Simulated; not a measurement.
**ZrNH2 (quartet): correlated methods under varied settings at a displaced geometry (v2)**

Aim: run ZrNH2 (quartet) at one geometry under a spread of methods and options, and see what each costs and gives.

The runs use an electronic-structure code, Gaussian basis; the settings change from run to run.

27 further runs of the same task are left out: 10 for a known fault of the program, 9 that didn't finish, 8 set aside as unsound or not needed. Runs told in other sessions of the task aren't counted.

## (1) The geometry

The geometry is a PBE0/def2-TZVP stationary point (not a proven minimum) with its atoms shifted at random (size 0.100 Å). No spin-orbit coupling is included. Elements past krypton take def2 core potentials.

4 atoms, charge 0, spin multiplicity 4.

Atoms are counted from 1 here; the program's logs count them from 0.

Bond lengths: Zr1–N2 2.013 Å, N2–H3 1.044 Å, N2–H4 0.942 Å. Angles: Zr1–N2–H3 124.5°, Zr1–N2–H4 127.6°, H3–N2–H4 106.5°.

## (2) CCSD on UHF/def2-SVP

in.yaml

```yaml
crystal:
  periodic: [false, false, false]
  atoms:
    - {symbol: Zr, position_ang: [0.021044, -0.000122, 0.310950]}
    - {symbol: N, position_ang: [-0.127232, 0.008252, -1.696240]}
    - {symbol: H, position_ang: [-0.109817, -0.846776, -2.294641]}
    - {symbol: H, position_ang: [-0.026708, 0.743162, -2.276427]}
basis:
  gaussian: {orbitals: def2-SVP}
magnetization: {spin_polarized: true, initial_magnetization: 3}
correlation: {method: ccsd, electrons: outside_noble_gas}
scf: {omitted_lower_state_checks: [cluster_reference]}
```

Launch:

```console
$ dft run in.yaml --threads 1 --pin off --events-out ev --progress --plain --max-ram 2393MiB
```

Output, shortened:

```text
Functional definition: HF
  name "HF"
  cite "Fock, Z. Phys. 61, 126 (1930) doi:10.1007/BF01340294"
  parent pbe
[...]
575 factors; integrals over basis functions are off by at most 1.3e-3 eV
[...]
mean field -2776.72974780 eV, -102.0429360966 hartree, gradient 2.8e-6 eV, S^2 3.760541; 13 other end points of the search recorded, 0 dependent functions left out
5 core orbitals not correlated: weight in the atoms' cores, before any rotation towards them, 0.981 or more for the frozen orbitals, at most 0.015 for the correlated occupied ones
reference -2776.72974780 eV, -102.0429360966 hartree; 7, 4 occupied and 43, 46 virtual orbitals, 575 factors
second order -5.87521861 eV of doubles, -0.00000000 eV of singles
cycle   1  -6.04825698 eV  change   -1.7e-1 eV  update   7.5e-2
[...]
cycle  28  -6.29975282 eV  change    4.3e-6 eV  update   1.3e-5
Total energy: -2783.02950062 eV, -102.2744477425 hartree
Checks for a lower state left out: cluster_reference
```

It took 8.5 s on 1 thread of Intel Xeon Platinum 8488C, shared host.

From the report: ⟨S²⟩ of the determinant 3.761 (pure quartet: 3.75); correlation -6.2998 eV; T1 0.026; largest double amplitude 0.05.

## (3) HF (UHF)/def2-SVP

Changes to in.yaml since step 2:

```diff
@@ -10,3 +10,4 @@
 magnetization: {spin_polarized: true, initial_magnetization: 3}
-correlation: {method: ccsd, electrons: outside_noble_gas}
-scf: {omitted_lower_state_checks: [cluster_reference]}
+hamiltonian: {xc: hf}
+scf: {lower_state_search: off}
+output: {orbitals: {seedname: orbitals}}
```

Same command.

Output, shortened:

```text
Functional definition: HF
  name "HF"
  cite "Fock, Z. Phys. 61, 126 (1930) doi:10.1007/BF01340294"
  parent pbe
[...]
575 factors; integrals over basis functions are off by at most 1.3e-3 eV
[...]
mean field -2776.72974780 eV, -102.0429360966 hartree, gradient 2.8e-6 eV, S^2 3.760541; 0 other end points of the search recorded, 0 dependent functions left out
reference -2776.72974780 eV, -102.0429360966 hartree; 12, 9 occupied and 43, 46 virtual orbitals, 575 factors
Total energy: -2776.72974780 eV, -102.0429360966 hartree
Checks for a lower state left out: stability, starts, cluster_reference, orbital_swaps, neighbouring_geometries, increment
```

Run time: 1.3 s. Hardware: 1 thread of Intel Xeon Platinum 8488C, shared host.

From the report: ⟨S²⟩ of the determinant 3.761 (pure quartet: 3.75).

## (4) CCSD(T)/def2-SVP

Changes to in.yaml since step 3:

```diff
@@ -10,4 +10,3 @@
 magnetization: {spin_polarized: true, initial_magnetization: 3}
-hamiltonian: {xc: hf}
-scf: {lower_state_search: off}
-output: {orbitals: {seedname: orbitals}}
+hamiltonian: {xc: {name: B3LYP}}
+correlation: {method: ccsd_t, electrons: outside_noble_gas, diis_vectors: 1}
```

Launched as before.

Output, shortened:

```text
Functional definition: B3LYP
  name "B3LYP"
  cite "Stephens, Devlin, Chabalowski & Frisch, J. Phys. Chem. 98, 11623 (1994) doi:10.1021/j100096a001"
  cite "Becke, Phys. Rev. A 38, 3098 (1988) doi:10.1103/PhysRevA.38.3098"
  cite "Lee, Yang & Parr, Phys. Rev. B 37, 785 (1988) doi:10.1103/PhysRevB.37.785"
  cite "Vosko, Wilk & Nusair, Can. J. Phys. 58, 1200 (1980) doi:10.1139/p80-159"
[...]
575 factors; integrals over basis functions are off by at most 1.3e-3 eV
[...]
mean field -2799.27710963 eV, -102.8715363609 hartree, gradient 2.7e-6 eV, S^2 3.753621; 7 other end points of the search recorded, 0 dependent functions left out
5 core orbitals not correlated: weight in the atoms' cores, before any rotation towards them, 0.977 or more for the frozen orbitals, at most 0.019 for the correlated occupied ones
reference -2776.21706969 eV, -102.0240955237 hartree; 7, 4 occupied and 43, 46 virtual orbitals, 575 factors
second order -6.37379163 eV of doubles, -0.31476646 eV of singles
cycle   1  -6.43519973 eV  change    2.4e-1 eV  update   9.4e-2
[...]
cycle 175  -6.72153596 eV  change    1.1e-6 eV  update   1.4e-5
perturbative correction -0.23728289 eV, -0.0087199852 hartree
Total energy: -2783.17588854 eV, -102.2798273993 hartree
```

Wall time 33 s (1 thread of Intel Xeon Platinum 8488C, shared host).

From the report: ⟨S²⟩ of the determinant 3.754 (pure quartet: 3.75); correlation -6.9588 eV; T1 0.036; largest double amplitude 0.05. The orbitals are Kohn-Sham ones, so correlation energy and T1 don't compare with those on Hartree-Fock orbitals.

## (5) MP2 on ROHF/def2-SVP

Changes to in.yaml since step 4:

```diff
@@ -9,4 +9,4 @@
   gaussian: {orbitals: def2-SVP}
-magnetization: {spin_polarized: true, initial_magnetization: 3}
-hamiltonian: {xc: {name: B3LYP}}
-correlation: {method: ccsd_t, electrons: outside_noble_gas, diis_vectors: 1}
+magnetization: {spin_polarized: false, initial_magnetization: 3}
+correlation: {method: mp2, electrons: outside_noble_gas}
+output: {forces: true}
```

The command is unchanged.

Output, shortened:

```text
Functional definition: HF
  name "HF"
  cite "Fock, Z. Phys. 61, 126 (1930) doi:10.1007/BF01340294"
  parent pbe
[...]
575 factors; integrals over basis functions are off by at most 1.3e-3 eV
[...]
mean field -2776.62568227 eV, -102.0391117590 hartree, gradient 1.5e-6 eV, S^2 3.750000; 13 other end points of the search recorded, 0 dependent functions left out
[...]
5 core orbitals not correlated: weight in the atoms' cores, before any rotation towards them, 0.981 or more for the frozen orbitals, at most 0.015 for the correlated occupied ones
reference -2776.62568227 eV, -102.0391117590 hartree; 7, 4 occupied and 43, 46 virtual orbitals, 575 factors
second order -5.88521512 eV of doubles, -0.00785749 eV of singles
[...]
Total energy: -2782.51875488 eV, -102.2556781831 hartree
Atom 0 at     0.021044    -0.000122     0.310950 Å, force     0.015350    -0.020977     0.718987 eV/Å
Atom 1 at    -0.127232     0.008252    -1.696240 Å, force    -0.362907    -4.338453     1.555890 eV/Å
Atom 2 at    -0.109817    -0.846776    -2.294641 Å, force    -0.079252     0.647541     0.569414 eV/Å
Atom 3 at    -0.026708     0.743162    -2.276427 Å, force     0.426809     3.711889    -2.844291 eV/Å
Dipole moment:     0.006555    -0.018115    -0.038740 e Å
```

Run time: 18 s. Hardware: 1 thread of Intel Xeon Platinum 8488C, shared host.

## (6) CISD/def2-SVP

Changes to in.yaml since step 5:

```diff
@@ -10,3 +10,4 @@
 magnetization: {spin_polarized: false, initial_magnetization: 3}
-correlation: {method: mp2, electrons: outside_noble_gas}
+correlation: {active_space: {ras: {orbitals: [4, 3, 43], electrons: 11, max_holes: 2, max_particles: 2}, fixed_orbitals: true}}
+scf: {lower_state_search: off}
 output: {forces: true}
```

The command is unchanged.

Output, shortened:

```text
Functional definition: HF
  name "HF"
  cite "Fock, Z. Phys. 61, 126 (1930) doi:10.1007/BF01340294"
  parent pbe
[...]
575 factors; integrals over basis functions are off by at most 1.3e-3 eV
[...]
mean field -2776.62568227 eV, -102.0391117590 hartree, gradient 1.5e-6 eV, S^2 3.750000; 0 other end points of the search recorded, 0 dependent functions left out
reference -2776.62568227 eV, -102.0391117590 hartree; 12, 9 occupied and 43, 46 virtual orbitals, 575 factors
state -2782.53197830 eV, -102.2561641348 hartree
[...]
Total energy: -2782.53197830 eV, -102.2561641348 hartree
Atom 0 at     0.021044    -0.000122     0.310950 Å, force     0.024549    -0.022111     0.892666 eV/Å
Atom 1 at    -0.127232     0.008252    -1.696240 Å, force    -0.344401    -4.315098     1.247569 eV/Å
Atom 2 at    -0.109817    -0.846776    -2.294641 Å, force    -0.084644     0.761403     0.625362 eV/Å
Atom 3 at    -0.026708     0.743162    -2.276427 Å, force     0.404496     3.575806    -2.765597 eV/Å
Dipole moment:     0.009699    -0.016613    -0.014761 e Å
Checks for a lower state left out: starts, cluster_reference, orbital_swaps, neighbouring_geometries, increment
```

Wall time 32 s (1 thread of Intel Xeon Platinum 8488C, shared host); peak memory 0.4 GiB.

From the report: 394,513 determinants.

## (7) CISD/def2-SVP

in.yaml

```yaml
crystal:
  periodic: [false, false, false]
  atoms:
    - {symbol: Zr, position_ang: [0.021044, -0.000122, 0.310950]}
    - {symbol: N, position_ang: [-0.127232, 0.008252, -1.696240]}
    - {symbol: H, position_ang: [-0.109817, -0.846776, -2.294641]}
    - {symbol: H, position_ang: [-0.026708, 0.743162, -2.276427]}
basis:
  gaussian: {orbitals: def2-SVP, fitting: {mean_field: def2-universal-jkfit}}
magnetization: {spin_polarized: false, initial_magnetization: 3}
correlation: {active_space: {ras: {orbitals: [8, 3, 43], electrons: 19, max_holes: 2, max_particles: 2}, fixed_orbitals: true}}
```

The command is unchanged.

Output:

```text
Functional definition: HF
  name "HF"
  cite "Fock, Z. Phys. 61, 126 (1930) doi:10.1007/BF01340294"
  parent pbe
  exchange = exact_x
  correlation = 0
368 factors; integrals over basis functions are off by at most 1.8e-1 eV
mean field evaluation 1: about -2772.7989 eV, gradient 3.7e1 eV
mean field evaluation 2: about -2774.7590 eV, gradient 2.8e1 eV
mean field evaluation 4: about -2776.6047 eV, gradient 6.0e-1 eV
mean field evaluation 8: about -2776.6251 eV, gradient 2.4e-2 eV
mean field evaluation 16: about -2776.6206 eV, gradient 1.2e0 eV
mean field evaluation 32: about -2776.6146 eV, gradient 3.4e-1 eV
mean field evaluation 64: about -2776.6131 eV, gradient 1.1e0 eV
mean field evaluation 96: about -2775.9356 eV, gradient 2.7e0 eV
mean field evaluation 128: about -2774.7657 eV, gradient 2.8e1 eV
mean field -2776.62515354 eV, -102.0390923284 hartree, gradient 3.0e-6 eV, S^2 3.750000; 13 other end points of the search recorded, 0 dependent functions left out
reference -2776.62515354 eV, -102.0390923284 hartree; 12, 9 occupied and 43, 46 virtual orbitals, 368 factors
state -2785.74237945 eV, -102.3741442008 hartree
Total energy: -2785.74237945 eV, -102.3741442008 hartree
```

Run time: 3 min. Hardware: 1 thread of Intel Xeon Platinum 8488C, shared host; peak memory 0.49 GiB.

From the report: 1,543,035 determinants.

## (8) The runs in one table

```csv
level,correlated,functions,energy (eV),time
CCSD on UHF/def2-SVP,outside noble gas,55,-2783.0295,8.5 s
HF (UHF)/def2-SVP,,55,-2776.7297,1.3 s
CCSD(T)/def2-SVP (on B3LYP orbitals),outside noble gas,55,-2783.1759,33 s
MP2 on ROHF/def2-SVP,outside noble gas,55,-2782.5188,18 s
CISD/def2-SVP,outside noble gas,55,-2782.5320,32 s
CISD/def2-SVP,valence,55,-2785.7424,3 min
```

## (9) Results

| quantity | value |
| --- | --- |
| runs | 6 |
| quickest | HF (UHF)/def2-SVP, 1.3 s |
| slowest | CISD/def2-SVP, 3 min |

What this shows: Total energies in different bases, with other cores or another treatment of relativity can't be set against each other. CISD/def2-SVP took 137 times as long as HF (UHF)/def2-SVP; the jobs differ in more than the method.
